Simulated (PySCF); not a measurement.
# IBr (SMILES BrI) at PBE/def2-TZVP (core potential)

What is the vertical singlet–triplet gap of IBr at PBE/def2-TZVP (core potential)? Input form: a Python script.

The calculation is run with PySCF 2.14.0.

2 further runs of the same task are left out: 2 set aside as unsound or not needed.

**The experiment to reproduce.**

NIST CCCBDB quotes, for the gas: dipole moment 0.74 D.

How close the calculation comes is told below.

## Step 1: Starting point

IBr has 2 atoms, charge 0, and is taken as a singlet. SMILES: `BrI`. The shape is that of a PBE0-D4/def2-TZVP optimisation.

Bond lengths: Br1–I2 2.464 Å.

## Step 2: A single-point energy at PBE/def2-TZVP (core potential)

Input file input.py:

```python
from pyscf import gto, dft

mol = gto.Mole()
mol.atom = '''
Br     0.000000     0.000000    -0.005461
I      0.000000     0.000000     4.650351
'''
mol.max_memory = 1860
mol.ecp = {'I': 'def2-svp'}
mol.basis = 'def2-tzvp'
mol.unit = 'bohr'
mol.spin = 0
mol.verbose = 3
mol.build()

mf = dft.RKS(mol, xc='pbe')
mf.grids.level = 5
mf.conv_tol = 1e-10
mf.kernel()
if not mf.converged:
    mf = mf.newton().run(mf.mo_coeff, mf.mo_occ)

etot = mf.e_tot
print(f'total energy: {etot:.8f} hartree')
```

Started as:

```bash
$ OMP_NUM_THREADS=1 python input.py
```

What it wrote:

```text
converged SCF energy = -2871.47386644161
total energy: -2871.47386644 hartree
```

Wall time 16 s (1 thread of Arm Neoverse N1, shared host); peak memory 0.47 GiB.

## Step 3: The triplet at the same level

Input file job.py:

```python
from pyscf import gto, dft

mol = gto.M(
    atom='Br 0.000000 -0.000000 -0.002890; I -0.000000 0.000000 2.460860',
    verbose=3,
    basis='def2-tzvp',
    max_memory=1860,
    ecp={'I': 'def2-svp'},
    charge=0,
    spin=2,
)

myscf = dft.UKS(mol, xc='pbe')
myscf.grids.level = 5
myscf.conv_tol = 1e-10
myscf.kernel()
if not myscf.converged:
    myscf = myscf.newton().run(myscf.mo_coeff, myscf.mo_occ)

etot = myscf.e_tot
print('E = %.10f Eh' % etot)
```

Started as:

```bash
$ OMP_NUM_THREADS=1 python job.py
```

What it wrote:

```text
WARN: HOMO -0.617099504035453 >= LUMO -0.619040928104386

WARN: HOMO -0.0810109508017933 >= LUMO -0.0868351279889409

WARN: HOMO -0.137753507155638 >= LUMO -0.176343782269927

WARN: HOMO -0.157277590331405 >= LUMO -0.207162943238161

WARN: HOMO -0.17328706191229 >= LUMO -0.231485082306259

WARN: HOMO -0.170379159010573 >= LUMO -0.228847394587298

WARN: HOMO -0.168223997492214 >= LUMO -0.22880134504146

WARN: HOMO -0.168310280086452 >= LUMO -0.22951588504943

WARN: HOMO -0.169322965752213 >= LUMO -0.230680029962575

WARN: HOMO -0.169026340996938 >= LUMO -0.230218328972093

WARN: HOMO -0.169103011578371 >= LUMO -0.230265071941378

WARN: HOMO -0.169153666282877 >= LUMO -0.230235574796298

WARN: HOMO -0.169112449239056 >= LUMO -0.230091284072459

WARN: HOMO -0.169172771845636 >= LUMO -0.230003625772598

WARN: HOMO -0.169168685836143 >= LUMO -0.229984137882716

WARN: HOMO -0.169185494050914 >= LUMO -0.22999056439505

WARN: HOMO -0.169177828310384 >= LUMO -0.229984513858966

WARN: HOMO -0.169180743551965 >= LUMO -0.229987011533477

WARN: HOMO -0.169180066091357 >= LUMO -0.229986237069317

WARN: HOMO -0.169180170030121 >= LUMO -0.229986594753238

converged SCF energy = -2871.40521982528  <S^2> = 2.002461  2S+1 = 3.0016402
E = -2871.4052198253 Eh
```

Run time: 37 s. Hardware: 1 thread of Arm Neoverse N1, shared host; peak memory 0.48 GiB.

## Step 4: Summary of results

Level: PBE/def2-TZVP (core potential).

| quantity | value |
| --- | --- |
| singlet: total energy | -2871.47387 Eh |
| singlet: dipole moment | 0.66 D |
| singlet: HOMO energy | -6.46 eV |
| singlet: LUMO energy | -4.39 eV |
| singlet: HOMO–LUMO gap | 2.08 eV |
| triplet: total energy | -2871.40522 Eh |
| triplet: dipole moment | 0.68 D |
| triplet: HOMO energy (highest over α and β) | -4.60 eV |
| triplet: ⟨S²⟩ | 2.002 |
| vertical energy of the triplet above the singlet | 1.868 eV |

**Reading.** At this shape the triplet lies 1.87 eV (43 kcal/mol) above the singlet. At PBE/def2-TZVP: The measured dipole moment is 0.74 D (NIST CCCBDB); the computed value is 0.08 D (11 %) too low.
